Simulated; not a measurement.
# BaMgF4: one candidate structure

Where does BaMgF4 go from the start given, structure listed in a database for this formula (Cmcm, No. 63)?

Method: DFT PBEsol, scalar-relativistic, plane waves, PAW.

### Step 1. The system as given

Symmetry: Cmcm, No. 63, orthorhombic system. Conventional cell: a = 4.162 Å, b = 14.204 Å, c = 5.766 Å, α = 90.00°, β = 90.00°, γ = 90.00°. Ba (site symmetry m2m) is surrounded by 8 F at 2.65 to 3.00 Å. Mg (site symmetry m2m) is surrounded by 6 F at 1.93 to 2.08 Å. Around F (site symmetry m) lie 1 Mg at 1.93 Å and 3 Ba at 2.65 to 2.79 Å. Around F (site symmetry 2/m) lie 2 Mg at 1.94 Å. Around F (site symmetry m2m) lie 2 Mg at 2.08 Å and 2 Ba at 3.00 Å.

Coordinates:

```cif
data_structure
_symmetry_space_group_name_H-M 'Cmcm'
_symmetry_Int_Tables_number 63
_cell_length_a 4.1619
_cell_length_b 14.2035
_cell_length_c 5.7661
_cell_angle_alpha 90.000
_cell_angle_beta 90.000
_cell_angle_gamma 90.000
_cell_volume 340.85
loop_
_atom_site_label
_atom_site_type_symbol
_atom_site_symmetry_multiplicity
_atom_site_Wyckoff_symbol
_atom_site_fract_x
_atom_site_fract_y
_atom_site_fract_z
_atom_site_occupancy
Ba1 Ba 4 c 0.00000 0.85802 0.25000 1
Mg1 Mg 4 c 0.50000 0.90818 0.75000 1
F1 F 8 f 0.50000 0.81278 0.51223 1
F2 F 4 b 0.50000 0.00000 0.50000 1
F3 F 4 c 0.00000 0.91694 0.75000 1
```

### Step 2. Quick check of gap, pressure and forces

Contents of input.yaml:

```yaml
crystal:
  lattice:
    - [2.0809277, -7.10175377, 0.0]
    - [2.0809277, 7.10175377, 0.0]
    - [0.0, 0.0, 5.76608747]
  atoms:
    - { symbol: Ba, position: [0.14198015, 0.85801985, 0.25] }
    - { symbol: Ba, position: [0.85801985, 0.14198015, 0.75] }
    - { symbol: Mg, position: [0.59182365, 0.40817635, 0.75] }
    - { symbol: Mg, position: [0.40817635, 0.59182365, 0.25] }
    - { symbol: F, position: [0.68722159, 0.31277841, 0.51223098] }
    - { symbol: F, position: [0.31277841, 0.68722159, 0.48776902] }
    - { symbol: F, position: [0.68722159, 0.31277841, 0.98776902] }
    - { symbol: F, position: [0.31277841, 0.68722159, 0.01223098] }
    - { symbol: F, position: [0.5, 0.5, 0.5] }
    - { symbol: F, position: [0.5, 0.5, 0.0] }
    - { symbol: F, position: [0.08306159, 0.91693841, 0.75] }
    - { symbol: F, position: [0.91693841, 0.08306159, 0.25] }
basis:
  ecutwfc: 420
kpoints:
  mp_grid: { grid: [4, 4, 4] }
hamiltonian:
  xc: pbesol
scf:
  occupations: { method: gaussian, width: 0.1 }
  lower_state_search: "off"
output:
  forces: true
  stress: true
  eigenvalues: true
```

On the command line:

```sh
> dft run input.yaml --threads 1 --pin off --max-ram 2560MiB --backend cpu --events-out ev --progress --plain --runs-dir out
```

The log of the run (excerpt; [...] marks lines left out):

```text
[...]
SCF converged after 7 iterations
Free energy (F): -21974.923026 eV
[...]
E sigma→0 (E₀):  -21974.923026 eV
Fermi energy:    7.210358 eV
[...]
--- Forces (eV/Å), atoms counted from 1 ---
  atom   1  Ba     0.00000000    -0.21837276     0.00000000
  atom   2  Ba     0.00000000     0.21837276     0.00000000
  atom   3  Mg     0.00000000     0.04777000     0.00000000
  atom   4  Mg     0.00000000    -0.04777000     0.00000000
  atom   5  F     -0.00000000    -0.03212098    -0.17518147
  atom   6  F     -0.00000000     0.03212098     0.17518147
  atom   7  F     -0.00000000    -0.03212098     0.17518147
  atom   8  F      0.00000000     0.03212098    -0.17518147
[...]
--- Stress (GPa, compression-positive) ---
       -1.338833       0.000000       0.000000
        0.000000      -0.098175       0.000000
        0.000000       0.000000      -0.828526
  P = ⅓ Tr σ = -0.7552 GPa (-7.552 kbar)
--- Band table (eV; the first three rows and the last of 21) ---
[...]
```

Run time: 17 s. Hardware: 1 thread of Arm Neoverse V1, shared host; peak memory 0.51 GiB.

Read-out: pressure -0.8 GPa, largest force 0.22 eV/Å, gap on this mesh 7.10 eV. By this gap the next run takes a mesh of 6×6×4 and a smearing of 0.02 eV.

(Part 1 of 3 ends here.)
